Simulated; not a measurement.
# Cu: two normal modes frozen in, part 3 of 3

Aim: map the energy of Cu (P6_3/mmc, No. 194; 2 atoms in the cell) over two coordinates, and find its wells, ridges and stiffness.

DFT LDA, scalar-relativistic, plane waves, PAW.

## Step 13: Grid point (−0.069 Å, 0.000 Å)

Contents of input.yaml:

```yaml
crystal:
  lattice:
    - [2.4883286535, 0.0, 0.0]
    - [-1.2441643268, 2.1549558269, 0.0]
    - [0.0, 0.0, 4.0637143877]
  atoms:
    - { symbol: Cu, position: [0.3173237244, 0.6346474489, 0.25] }
    - { symbol: Cu, position: [0.6826762756, 0.3653525511, 0.75] }
basis:
  ecutwfc: 520.0
kpoints:
  mp_grid: { grid: [21, 21, 12] }
hamiltonian:
  xc: lda
  pseudopotentials: { kind: paw, paw: { folder: soft_1 } }
scf:
  occupations: { method: gaussian, width: 0.15 }
output:
  forces: true
  stress: true
  eigenvalues: true
```

Launch:

```
$ dft run input.yaml --threads 1 --pin off --max-ram 2048MiB --backend cpu --events-out ev --progress --plain --runs-dir out
```

Output (excerpt; [...] marks lines left out):

```text
[...]
SCF converged after 7 iterations
Free energy (F): -13111.420546 eV
[...]
E sigma→0 (E₀):  -13111.417283 eV
Entropy (-TS):   -0.006526 eV (-3.263 meV/atom)
Fermi energy:    17.698010 eV
[...]
--- Forces (eV/Å), atoms counted from 1 ---
  atom   1  Cu    -0.00000000     0.16811579     0.00000000
  atom   2  Cu     0.00000000    -0.16811579     0.00000000
[...]
--- Stress (GPa, compression-positive) ---
        1.015135       0.000000       0.000000
        0.000000      -2.530588       0.000000
        0.000000       0.000000       2.076851
  P = ⅓ Tr σ = 0.1871 GPa (1.871 kbar)
--- Band table (eV; the first three rows and the last of 847) ---
  k-point 0: bands = ["-94.2861", "-94.2639", "-52.1655", "-52.0559", "-52.0259", "-52.0251", "-52.0131", "-52.0111", "7.6315", "12.0585", "14.2748", "14.3863", "14.4751", "14.6695", "14.7140", "14.8309", "15.1888", "15.6964", "15.9953", "16.4107", "21.7989", "39.6194", "40.1188"]
[...]
```

Run time: 50 s. Hardware: 1 thread of Intel Xeon Platinum 8259CL at 2.50GHz (Skylake/Cascade Lake), shared host; peak memory 0.73 GiB.

Energy on the map's scale: 13 meV.

## Step 14: Variant: ecutwfc 800 eV, preconditioner local_kerker

Edit input.yaml of step 13 so:

```diff
@@ -9,3 +9,3 @@
 basis:
-  ecutwfc: 520.0
+  ecutwfc: "800 eV"
 kpoints:
@@ -17,5 +17,6 @@
   occupations: { method: gaussian, width: 0.15 }
+  mixing: { preconditioner: local_kerker }
 output:
   forces: true
+  eigenvalues: true
   stress: true
-  eigenvalues: true
```

Launch:

```
$ dft run input.yaml --threads 1 --pin off --max-ram 2048MiB --backend cpu --events-out ev --progress --plain --runs-dir out
```

Output (excerpt; [...] marks lines left out):

```text
Warning: <dir> the record states the generating functional pbe (its physics header spells it `PBE`), which answers neither for hamiltonian.xc's functional nor for the lda family's — results may be inconsistent (PPs are generated against a specific XC)
Warning: RAYON_NUM_THREADS=1 ignored (pool sized by the plan → 1); use --threads N
[...]
[... 3 set-up lines as earlier in the session ...]
[...]
Crystal: 2 atoms, lattice volume = 21.791 Å³
Basis set: ecut = 800 eV, 1099 PW (Γ)
[...]
SCF converged after 9 iterations
Free energy (F): -13111.422160 eV
[...]
E sigma→0 (E₀):  -13111.418897 eV
Entropy (-TS):   -0.006526 eV (-3.263 meV/atom)
Fermi energy:    17.699479 eV
[...]
--- Forces (eV/Å), atoms counted from 1 ---
  atom   1  Cu    -0.00000000     0.16821055     0.00000000
  atom   2  Cu     0.00000000    -0.16821055     0.00000000
[...]
--- Stress (GPa, compression-positive) ---
        1.009138       0.000000       0.000000
        0.000000      -2.537331       0.000000
        0.000000       0.000000       2.071674
  P = ⅓ Tr σ = 0.1812 GPa (1.812 kbar)
--- Band table (eV; the first three rows and the last of 847) ---
[... band rows left out ...]
[...]
```

Run time: 83 s. Hardware: 1 thread of Intel Xeon Platinum 8259CL at 2.50GHz (Skylake/Cascade Lake), shared host; peak memory 1 GiB.

| run | ending | energy change | pressure (GPa) | gap (eV) | force (eV/Å) | cycles | time |
| --- | --- | --- | --- | --- | --- | --- | --- |
| step 13 | converged | 0 | 0.2 | 0.00 | 0.17 | 7 | 50 s |
| variant | converged | -0.8 meV/atom | 0.2 | 0.00 | 0.17 | 9 | 83 s |

Changing the cutoff and mixing moves the energy by -0.8 meV/atom. More plane waves (800 against 520 eV) lower the energy, so the reference carries about that much basis error. Cost: 9 SCF cycles against 7, 83 s against 50 s.

## Step 15: Point (0.069 Å, 0.000 Å)

Edit input.yaml of step 13 so:

```diff
@@ -6,4 +6,4 @@
   atoms:
-    - { symbol: Cu, position: [0.3173237244, 0.6346474489, 0.25] }
-    - { symbol: Cu, position: [0.6826762756, 0.3653525511, 0.75] }
+    - { symbol: Cu, position: [0.3493429422, 0.6986858845, 0.25] }
+    - { symbol: Cu, position: [0.6506570578, 0.3013141155, 0.75] }
 basis:
```

Launch:

```
$ dft run input.yaml --threads 1 --pin off --max-ram 2048MiB --backend cpu --events-out ev --progress --plain --runs-dir out
```

Output (excerpt; [...] marks lines left out):

```text
Warning: <dir> the record states the generating functional pbe (its physics header spells it `PBE`), which answers neither for hamiltonian.xc's functional nor for the lda family's — results may be inconsistent (PPs are generated against a specific XC)
Warning: RAYON_NUM_THREADS=1 ignored (pool sized by the plan → 1); use --threads N
[...]
[... 3 set-up lines as earlier in the session ...]
[...]
Crystal: 2 atoms, lattice volume = 21.791 Å³
Basis set: ecut = 520 eV, 591 PW (Γ)
[...]
SCF converged after 7 iterations
Free energy (F): -13111.416386 eV
[...]
E sigma→0 (E₀):  -13111.412997 eV
Entropy (-TS):   -0.006777 eV (-3.388 meV/atom)
Fermi energy:    17.687891 eV
[...]
--- Forces (eV/Å), atoms counted from 1 ---
  atom   1  Cu     0.00000000    -0.25785930     0.00000000
  atom   2  Cu    -0.00000000     0.25785930     0.00000000
[...]
--- Stress (GPa, compression-positive) ---
       -2.399655      -0.000000       0.000000
       -0.000000       0.856589       0.000000
        0.000000       0.000000       2.286115
  P = ⅓ Tr σ = 0.2477 GPa (2.477 kbar)
--- Band table (eV; the first three rows and the last of 847) ---
[... band rows left out ...]
[...]
```

Run time: 44 s. Hardware: 1 thread of Intel Xeon Platinum 8259CL at 2.50GHz (Skylake/Cascade Lake), shared host; peak memory 0.73 GiB.

That is 17 meV from the zero.

## Step 16: Grid point (−0.069 Å, −0.130 Å)

Edit input.yaml of step 15 so:

```diff
@@ -6,4 +6,4 @@
   atoms:
-    - { symbol: Cu, position: [0.3493429422, 0.6986858845, 0.25] }
-    - { symbol: Cu, position: [0.6506570578, 0.3013141155, 0.75] }
+    - { symbol: Cu, position: [0.3173237244, 0.6346474489, 0.2180095628] }
+    - { symbol: Cu, position: [0.6826762756, 0.3653525511, 0.7819904372] }
 basis:
@@ -21 +21,5 @@
   eigenvalues: true
+  write_density: true
+  write_potential: true
+  elf: true
+  volumetric_format: npy
```

Launch:

```
$ dft run input.yaml --threads 1 --pin off --max-ram 2048MiB --backend cpu --events-out ev --progress --plain --runs-dir out
```

Output (excerpt; [...] marks lines left out):

```text
[...]
SCF converged after 8 iterations
Free energy (F): -13111.096514 eV
[...]
E sigma→0 (E₀):  -13111.092959 eV
Entropy (-TS):   -0.007109 eV (-3.555 meV/atom)
Fermi energy:    17.709889 eV
[...]
--- Forces (eV/Å), atoms counted from 1 ---
  atom   1  Cu    -0.00000000     0.28222552     2.64088051
  atom   2  Cu     0.00000000    -0.28222552    -2.64088051
[...]
--- Stress (GPa, compression-positive) ---
        9.195175       0.000000      -0.000000
        0.000000       2.751586       3.012881
       -0.000000       3.012881      16.124499
  P = ⅓ Tr σ = 9.3571 GPa (93.571 kbar)
--- Band table (eV; the first three rows and the last of 1397) ---
  k-point 0: bands = ["-94.3346", "-94.2966", "-52.2477", "-52.1106", "-52.0680", "-52.0536", "-52.0466", "-52.0352", "7.5797", "11.8981", "14.1884", "14.2423", "14.3170", "14.3400", "14.5391", "14.9889", "15.2559", "15.7589", "16.0816", "16.6956", "21.5192", "39.5368", "40.1533"]
[...]
```

Run time: 1.8 min. Hardware: 1 thread of Intel Xeon Platinum 8259CL at 2.50GHz (Skylake/Cascade Lake), shared host; peak memory 0.96 GiB.

Axes a, b and c in the maps are those of this run's conventional cell (a, b, c = 4.310, 2.488, 4.064 Å).

Density in a lattice plane of the grid's cell (edges 4.31 and 4.06 Å, at 0.000 of the third edge), which holds Cu.

Ten even steps from ' ' (0.13 e/Å³) to '@' (64.19 e/Å³):
```
                                                
                              ..::....          
                            ..==****--..        
                            ::**@@@@++..        
                            ..--++++--..        
                              ......            
                                                
                                                
                                                
                                                
                                                
              ......                            
          ..--++++--..                          
          ..++@@@@**::                          
          ..--****==..                          
            ....::..                            
                                                
                                                
```
Columns run along the first of these edges and rows up along the second, over one cell in 24 and 18 even steps from the bottom left corner. Atoms in the plane (fractional): Cu at (0.32, 0.22), Cu at (0.68, 0.78).

ELF in the same plane.

Ten even steps from ' ' (0.15) to '@' (0.78):
```
........................                    ....
............::::::::....        ....          ..
..............::::::..      ..==##**--        ..
................::::..      ..**@@@@++..      ..
................::....        --**++::        ..
................::....          ....          ..
................::....                        ..
........................                      ..
........                ..                ......
....                      ......................
....                        ....::..............
....          ....          ....::..............
....        ::++**--        ....::..............
....      ..++@@@@**..      ..::::..............
....        --**##==..      ..::::::............
....          ....        ....::::::::..........
......                    ......................
..........            ......            ........
```
Columns run along the first of these edges and rows up along the second, over one cell in 24 and 18 even steps from the bottom left corner. Atoms in the plane (fractional): Cu at (0.32, 0.22), Cu at (0.68, 0.78).

Both are smooth fields of the valence electrons: close to the nuclei they are not physical.

Energy on the map's scale: 337 meV.

## Step 17: Energy over the grid

15 points were computed, 10 more follow by symmetry. Energies in meV, from the relaxed high-symmetry cell:

```
amplitude of mode 6 (275 cm⁻¹), largest displacement (Å) ↓, amplitude of mode 5 (116 cm⁻¹), largest displacement (Å) →  −0.138  −0.069  0.000  0.069  0.138
                                                                                                                 0.130     387     337    316    344    440
                                                                                                                 0.065     124      90     76     95    162
                                                                                                                 0.000      42      13      0     17     75
                                                                                                                −0.065     124      90     76     95    162
                                                                                                                −0.130     387     337    316    344    440
```

On the same grid, largest force on an atom (eV/Å):

| amplitude of mode 6 (275 cm⁻¹), largest displacement (Å) ↓, amplitude of mode 5 (116 cm⁻¹), largest displacement (Å) → | −0.138 | −0.069 | 0.000 | 0.069 | 0.138 |
| --- | --- | --- | --- | --- | --- |
| 0.130 | 2.84 | 2.66 | 2.57 | 2.70 | 3.15 |
| 0.065 | 1.31 | 1.23 | 1.18 | 1.26 | 1.52 |
| 0.000 | 0.25 | 0.17 | 0.00 | 0.26 | 0.59 |
| −0.065 | 1.31 | 1.23 | 1.18 | 1.26 | 1.52 |
| −0.130 | 2.84 | 2.66 | 2.57 | 2.70 | 3.15 |

## Step 18: What came out

This closing draws on all 3 parts. Changes of volume or cell count from the first structure of part 1.

| quantity | value |
| --- | --- |
| relaxed cell | a = 2.488 Å, b = 2.488 Å, c = 4.064 Å, α = 90.00°, β = 90.00°, γ = 120.00° |
| space group (0.01 Å) | P6_3/mmc (No. 194) |
| volume | 10.90 Å³/atom |
| lowest point | (0.000 Å, 0.000 Å), 0 meV |
| highest computed point | (0.138 Å, −0.130 Å), 440 meV above the lowest |
| modes | 6 from 0 to 275 cm⁻¹ |
| largest force on an atom (eV/Å) | 0.00 at (0.000 Å, 0.000 Å) to 3.15 at (0.138 Å, −0.130 Å); 0.00 at the lowest point |
| time for all points | 17 min on 1 thread, shared host |
| step 5, run with accuracy low, ecutwfc left out (against step 4) | +1.4 meV/atom |
| step 14, run with ecutwfc 800 eV, preconditioner local_kerker (against step 13) | -0.8 meV/atom |

Relaxation lowered the volume by 4.7 %. The cell is stable against its own zone-centre modes, which says nothing of other wave vectors. The lowest computed point is at (0.000 Å, 0.000 Å), which is the relaxed high-symmetry cell itself. No other kind of well shows on this grid. The highest computed point, (0.138 Å, −0.130 Å), lies 440 meV above the lowest. Round the minimum the two coordinates are nearly uncoupled.
